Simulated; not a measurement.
**Si: a line through a two-coordinate scan**

One line of a two-coordinate grid on Si (I4/mmm, No. 139; 8 atoms in the cell): shift of Si1 along [0 1 0] is varied, at shift of Si1 along [0 0 1] = 0.49 Å.

Method: DFT PBEsol, scalar-relativistic, plane waves, PAW.

4 further runs of the same task are left out: 4 set aside as unsound or not needed. Runs told in other sessions of the task aren't counted.

### Step 1. Starting point

Symmetry: I4/mmm, No. 139, tetragonal system. The conventional cell has a = 6.644 Å, b = 6.644 Å, c = 3.837 Å, α = 90.00°, β = 90.00°, γ = 90.00°. Around Si (site symmetry m2m) lie 4 Si at 2.34 to 2.38 Å.

As a file:

```cif
data_structure
_symmetry_space_group_name_H-M 'I4/mmm'
_symmetry_Int_Tables_number 139
_cell_length_a 6.6444
_cell_length_b 6.6444
_cell_length_c 3.8374
_cell_angle_alpha 90.000
_cell_angle_beta 90.000
_cell_angle_gamma 90.000
_cell_volume 169.41
loop_
_atom_site_label
_atom_site_type_symbol
_atom_site_symmetry_multiplicity
_atom_site_Wyckoff_symbol
_atom_site_fract_x
_atom_site_fract_y
_atom_site_fract_z
_atom_site_occupancy
Si1 Si 8 h 0.67873 0.67873 0.50000 1
```

It goes back to an entry of the Materials Project, which need not be the stable form.

It is the result of an earlier relaxation at this level (volume 21.18 Å³/atom; gap on the mesh: 0.24 eV).

### Step 2. The scan

Atoms count from 1 in the order of the input.

One atom moved over a plane, all else fixed.

First coordinate, shift of Si1 along [0 1 0]: 5 values from −0.98 Å. Second coordinate, shift of Si1 along [0 0 1]: 5 values from −0.98 Å.

Nothing else is relaxed (all other atoms fixed). Energies count from the relaxed crystal. Points are written as (first, second).

### Step 3. Point (−0.98 Å, 0.49 Å)

input.yaml

```yaml
crystal:
  lattice:
    - [-3.3221878745, -3.3221878745, 1.9186812122]
    - [-3.3221878745, 3.3221878745, -1.9186812122]
    - [3.3221878745, -3.3221878745, -5.7560436367]
  atoms:
    - { symbol: Si, position: [0.7900323023, 0.2730422657, 0.4205354294] }
    - { symbol: Si, position: [0.6425391386, 0.9106347847, 0.9106347847] }
    - { symbol: Si, position: [0.3574608614, 0.0893652153, 0.0893652153] }
    - { symbol: Si, position: [0.3574608614, 0.5893652153, 0.5893652153] }
    - { symbol: Si, position: [0.0, 0.768095646, 0.4106347847] }
    - { symbol: Si, position: [0.0, 0.2680956461, 0.9106347847] }
    - { symbol: Si, position: [0.0, 0.731904354, 0.0893652153] }
    - { symbol: Si, position: [0.0, 0.231904354, 0.5893652153] }
basis:
  ecutwfc: 420
kpoints:
  mp_grid: { grid: [8, 8, 8] }
hamiltonian:
  xc: pbesol
  pseudopotentials: { kind: paw, paw: { folder: soft_1 } }
scf:
  occupations: { method: gaussian, width: 0.03 }
output:
  forces: true
  stress: true
  eigenvalues: true
```

Run with:

```bash
$ dft run input.yaml --threads 2 --pin off --max-ram 4096MiB --backend cpu --events-out ev --progress --plain --runs-dir out
```

What it wrote, cut to the lines that bear on the results:

```text
Warning: <dir> the record states the generating functional pbe (its physics header spells it `PBE`), which answers neither for hamiltonian.xc's functional nor for the pbesol family's — results may be inconsistent (PPs are generated against a specific XC)
Warning: RAYON_NUM_THREADS=2 ignored (pool sized by the plan → 2); use --threads N
[...]
Pseudopotentials: kind: paw
Pseudopotential: Si, paw, valence charge 4, recommended cutoff 420 eV (normal), <dir>
Functional definition: PBEsol
[...]
Crystal: 8 atoms, lattice volume = 169.411 Å³
Basis set: ecut = 420 eV, 3301 PW (Γ), exchange–correlation on 72×72×100 points (8 copies of the dense FFT grid, shifted against one another)
Bands: 24, of which v1, the nominal top of the filled ones, is band 16 counted from 1 (15 counted from 0)
Symmetry: 1 space group operations
Space group: P1 (ITA 1), of the structure as read, at distance tolerance 5.5e-5 Å
k-points: 260 of 512 (time reversal used)
[...]
SCF iter   1: F=—  HF=-4959.589594 eV  |F-HF|=—  |Δ(HF+E_count)|=         —  Δρ=5.94e-2  dr2=8.76e0  ethr=3.10e-3  ⟨swp⟩=10.0  Hψ=49248  notcnv=0  defer=1
[...]
SCF iter   9: F=-4957.053404 eV  HF=-4957.053404 eV  |F-HF|=1.58e-9  |Δ(HF+E_count)|=   1.20e-7  Δρ=2.39e-6  dr2=2.57e-8  ethr=3.13e-10  ⟨swp⟩=15.0  Hψ=39890  notcnv=0
[...]
SCF converged after 9 iterations
Free energy (F): -4957.053404 eV
[...]
E sigma→0 (E₀):  -4957.052852 eV
Entropy (-TS):   -0.001102 eV (-0.138 meV/atom)
Fermi energy:    5.623246 eV
[...]
--- Forces (eV/Å), atoms counted from 1 ---
  atom   1  Si    -0.75496925    46.83609185    15.20528525
  atom   2  Si     0.17336316    -0.14231636     0.08469635
  atom   3  Si    -0.10010233    -0.95507019    -0.53616658
  atom   4  Si    -0.54667044    -0.30531039     0.83302665
  atom   5  Si     0.96149173    -0.76418640     0.71137144
  atom   6  Si     0.15844023    -0.48929412    -0.54090051
  atom   7  Si    -0.06238990     0.19015656    -0.00434622
  atom   8  Si     0.17084514   -44.37004677   -15.75297456
[...]
--- Stress (GPa, compression-positive) ---
       -2.047099      -1.506226      -0.318007
       -1.506226      56.184867      20.949948
       -0.318007      20.949948       5.931479
  P = ⅓ Tr σ = 20.0231 GPa (200.231 kbar)
--- Band table (eV; the first three rows and the last of 260) ---
  k-point 0: bands = ["-6.9915", "-5.0425", "-2.5338", "-2.4162", "-1.7105", "-0.5808", "-0.2973", "0.5362", "1.3254", "1.6333", "2.3142", "3.3717", "3.6884", "4.0025", "5.0160", "5.3550", "6.0282", "6.5343", "7.1894", "7.3502", "7.6161", "7.8465", "8.2242", "8.6309"]
[...]
```

Run time: 1.9 min. Hardware: 2 threads of Arm Neoverse N1, shared host; peak memory 1 GiB.

That is 14.0 eV from the zero.

### Step 4. Point (−0.49 Å, 0.49 Å)

input.yaml, as its differences from that of step 3:

```diff
@@ -6,3 +6,3 @@
   atoms:
-    - { symbol: Si, position: [0.7900323023, 0.2730422657, 0.4205354294] }
+    - { symbol: Si, position: [0.7162857205, 0.3099155567, 0.3836621385] }
     - { symbol: Si, position: [0.6425391386, 0.9106347847, 0.9106347847] }
```

Run with:

```bash
$ dft run input.yaml --threads 2 --pin off --max-ram 4096MiB --backend cpu --events-out ev --progress --plain --runs-dir out
```

What it wrote, cut to the lines that bear on the results:

```text
Warning: <dir> the record states the generating functional pbe (its physics header spells it `PBE`), which answers neither for hamiltonian.xc's functional nor for the pbesol family's — results may be inconsistent (PPs are generated against a specific XC)
Warning: RAYON_NUM_THREADS=2 ignored (pool sized by the plan → 2); use --threads N
[...]
[... 3 set-up lines as earlier in the session ...]
[...]
Crystal: 8 atoms, lattice volume = 169.411 Å³
Basis set: ecut = 420 eV, 3301 PW (Γ), exchange–correlation on 72×72×100 points (8 copies of the dense FFT grid, shifted against one another)
Bands: 24, of which v1, the nominal top of the filled ones, is band 16 counted from 1 (15 counted from 0)
[... 2 set-up lines as earlier in the session ...]
k-points: 260 of 512 (time reversal used)
[...]
SCF iter   1: F=—  HF=-4969.832266 eV  |F-HF|=—  |Δ(HF+E_count)|=         —  Δρ=4.64e-2  dr2=3.90e0  ethr=3.10e-3  ⟨swp⟩=9.2  Hψ=44009  notcnv=0  defer=1
[...]
SCF iter   8: F=-4968.599473 eV  HF=-4968.599473 eV  |F-HF|=1.69e-8  |Δ(HF+E_count)|=   6.42e-7  Δρ=4.43e-6  dr2=6.66e-8  ethr=3.13e-10  ⟨swp⟩=14.4  Hψ=42258  notcnv=0
[...]
SCF converged after 8 iterations
Free energy (F): -4968.599473 eV
[...]
E sigma→0 (E₀):  -4968.599257 eV
Entropy (-TS):   -0.000431 eV (-0.054 meV/atom)
Fermi energy:    5.719290 eV
[...]
--- Forces (eV/Å), atoms counted from 1 ---
  atom   1  Si    -0.88200341     8.29177747    -0.69884221
  atom   2  Si     0.13292928    -0.03406698     0.28095433
  atom   3  Si     0.56753216     0.33311711     0.83284385
  atom   4  Si    -0.46680964    -0.70087012     1.08332109
  atom   5  Si     0.61427249    -0.63561420     0.54874127
  atom   6  Si     0.12372312    -0.00154727    -0.37444323
  atom   7  Si    -0.09074136     0.05077471    -0.04057157
  atom   8  Si     0.00112370    -7.30353272    -1.63197914
[...]
--- Stress (GPa, compression-positive) ---
       -1.369802      -0.171970       0.765566
       -0.171970      12.557791       5.082914
        0.765566       5.082914       0.229655
  P = ⅓ Tr σ = 3.8059 GPa (38.059 kbar)
--- Band table (eV; the first three rows and the last of 260) ---
[... band rows left out ...]
[...]
```

Run time: 99 s. Hardware: 2 threads of Arm Neoverse N1, shared host; peak memory 1 GiB.

On the map this point reads 2.5 eV.

### Step 5. Point (0.00 Å, 0.49 Å)

input.yaml, as its differences from that of step 4:

```diff
@@ -6,3 +6,3 @@
   atoms:
-    - { symbol: Si, position: [0.7162857205, 0.3099155567, 0.3836621385] }
+    - { symbol: Si, position: [0.6425391386, 0.3467888476, 0.3467888476] }
     - { symbol: Si, position: [0.6425391386, 0.9106347847, 0.9106347847] }
```

Run with:

```bash
$ dft run input.yaml --threads 2 --pin off --max-ram 4096MiB --backend cpu --events-out ev --progress --plain --runs-dir out
```

What it wrote, cut to the lines that bear on the results:

```text
Warning: <dir> the record states the generating functional pbe (its physics header spells it `PBE`), which answers neither for hamiltonian.xc's functional nor for the pbesol family's — results may be inconsistent (PPs are generated against a specific XC)
Warning: RAYON_NUM_THREADS=2 ignored (pool sized by the plan → 2); use --threads N
[...]
[... 3 set-up lines as earlier in the session ...]
[...]
Crystal: 8 atoms, lattice volume = 169.411 Å³
Basis set: ecut = 420 eV, 3301 PW (Γ), exchange–correlation on 72×72×100 points (8 copies of the dense FFT grid, shifted against one another)
Bands: 24, of which v1, the nominal top of the filled ones, is band 16 counted from 1 (15 counted from 0)
[... 2 set-up lines as earlier in the session ...]
k-points: 260 of 512 (time reversal used)
[...]
SCF iter   1: F=—  HF=-4970.483422 eV  |F-HF|=—  |Δ(HF+E_count)|=         —  Δρ=4.59e-2  dr2=3.63e0  ethr=3.10e-3  ⟨swp⟩=9.4  Hψ=43671  notcnv=0
[...]
SCF iter   8: F=-4969.357422 eV  HF=-4969.357422 eV  |F-HF|=3.25e-8  |Δ(HF+E_count)|=   4.12e-7  Δρ=3.79e-6  dr2=4.47e-8  ethr=3.13e-10  ⟨swp⟩=11.0  Hψ=36789  notcnv=0
[...]
SCF converged after 8 iterations
Free energy (F): -4969.357422 eV
[...]
E sigma→0 (E₀):  -4969.357362 eV
Entropy (-TS):   -0.000119 eV (-0.015 meV/atom)
Fermi energy:    5.902687 eV
[...]
--- Forces (eV/Å), atoms counted from 1 ---
  atom   1  Si    -3.24664640    -3.20188432    -7.41856571
  atom   2  Si    -0.00318242    -0.02440682     0.26558692
  atom   3  Si     3.29091878     3.28386445     5.28725722
  atom   4  Si    -0.32489121    -0.31616996     1.36510008
  atom   5  Si     0.22702379    -0.24750298     0.32855037
  atom   6  Si     0.07311717     0.22672632    -0.07513362
  atom   7  Si    -0.08866423    -0.06450120    -0.15923548
  atom   8  Si     0.07232633     0.34387626     0.40644141
[...]
--- Stress (GPa, compression-positive) ---
        1.772889       2.273660       4.419543
        2.273660       1.825413       4.497522
        4.419543       4.497521       4.277846
  P = ⅓ Tr σ = 2.6254 GPa (26.254 kbar)
--- Band table (eV; the first three rows and the last of 260) ---
[... band rows left out ...]
[...]
```

It took 97 s on 2 threads of Arm Neoverse N1, shared host; peak memory 1 GiB.

Energy on the map's scale: 1.7 eV.

### Step 6. Variant: occupations.width 0.15, ecutwfc left out

input.yaml, as its differences from that of step 5:

```diff
@@ -14,4 +14,2 @@
     - { symbol: Si, position: [0.0, 0.231904354, 0.5893652153] }
-basis:
-  ecutwfc: 420
 kpoints:
@@ -22,6 +20,6 @@
 scf:
-  occupations: { method: gaussian, width: 0.03 }
+  occupations: { method: gaussian, width: 0.15 }
 output:
   forces: true
+  eigenvalues: true
   stress: true
-  eigenvalues: true
```

Run with:

```bash
$ dft run input.yaml --threads 2 --pin off --max-ram 4096MiB --backend cpu --events-out ev --progress --plain --runs-dir out
```

What it wrote, cut to the lines that bear on the results:

```text
Warning: <dir> the record states the generating functional pbe (its physics header spells it `PBE`), which answers neither for hamiltonian.xc's functional nor for the pbesol family's — results may be inconsistent (PPs are generated against a specific XC)
Warning: RAYON_NUM_THREADS=2 ignored (pool sized by the plan → 2); use --threads N
[...]
[... 3 set-up lines as earlier in the session ...]
[...]
Crystal: 8 atoms, lattice volume = 169.411 Å³
Basis set: ecut = 420 eV, 3301 PW (Γ), exchange–correlation on 72×72×100 points (8 copies of the dense FFT grid, shifted against one another)
Bands: 24, of which v1, the nominal top of the filled ones, is band 16 counted from 1 (15 counted from 0)
[... 2 set-up lines as earlier in the session ...]
k-points: 260 of 512 (time reversal used)
[...]
SCF iter   1: F=—  HF=-4970.484782 eV  |F-HF|=—  |Δ(HF+E_count)|=         —  Δρ=4.59e-2  dr2=3.63e0  ethr=3.10e-3  ⟨swp⟩=8.8  Hψ=43036  notcnv=0
[...]
SCF iter   9: F=-4969.359416 eV  HF=-4969.359416 eV  |F-HF|=4.22e-9  |Δ(HF+E_count)|=   1.25e-7  Δρ=1.53e-6  dr2=8.00e-9  ethr=3.13e-10  ⟨swp⟩=13.1  Hψ=37512  notcnv=0
[...]
SCF converged after 9 iterations
Free energy (F): -4969.359416 eV
[...]
E sigma→0 (E₀):  -4969.357151 eV
Entropy (-TS):   -0.004532 eV (-0.566 meV/atom)
Fermi energy:    5.911115 eV
[...]
--- Forces (eV/Å), atoms counted from 1 ---
  atom   1  Si    -3.25268007    -3.20716713    -7.41289603
  atom   2  Si    -0.00891113    -0.03070847     0.26880566
  atom   3  Si     3.29299559     3.28837116     5.27949199
  atom   4  Si    -0.31878415    -0.31233746     1.36146735
  atom   5  Si     0.23316876    -0.25082126     0.33097564
  atom   6  Si     0.07761609     0.22261749    -0.07595305
  atom   7  Si    -0.08877715    -0.06019962    -0.15726141
  atom   8  Si     0.06537748     0.35024860     0.40537488
[...]
--- Stress (GPa, compression-positive) ---
        1.772201       2.270124       4.424436
        2.270124       1.820334       4.500812
        4.424436       4.500812       4.264063
  P = ⅓ Tr σ = 2.6189 GPa (26.189 kbar)
--- Band table (eV; the first three rows and the last of 260) ---
[... band rows left out ...]
[...]
```

It took 1.7 min on 2 threads of Arm Neoverse N1, shared host; peak memory 0.99 GiB.

| run | ending | energy change | pressure (GPa) | gap (eV) | force (eV/Å) | cycles | time |
| --- | --- | --- | --- | --- | --- | --- | --- |
| step 5 | converged | 0 | 2.6 | 0.00 | 8.71 | 8 | 97 s |
| variant | converged | 0.0 meV/atom (σ→0) | 2.6 | 0.00 | 8.71 | 9 | 1.7 min |

Changing the smearing leaves the energy as it was (0.0 meV/atom). Cost: 9 SCF cycles against 8.

(Part 1 of 2 ends here.)
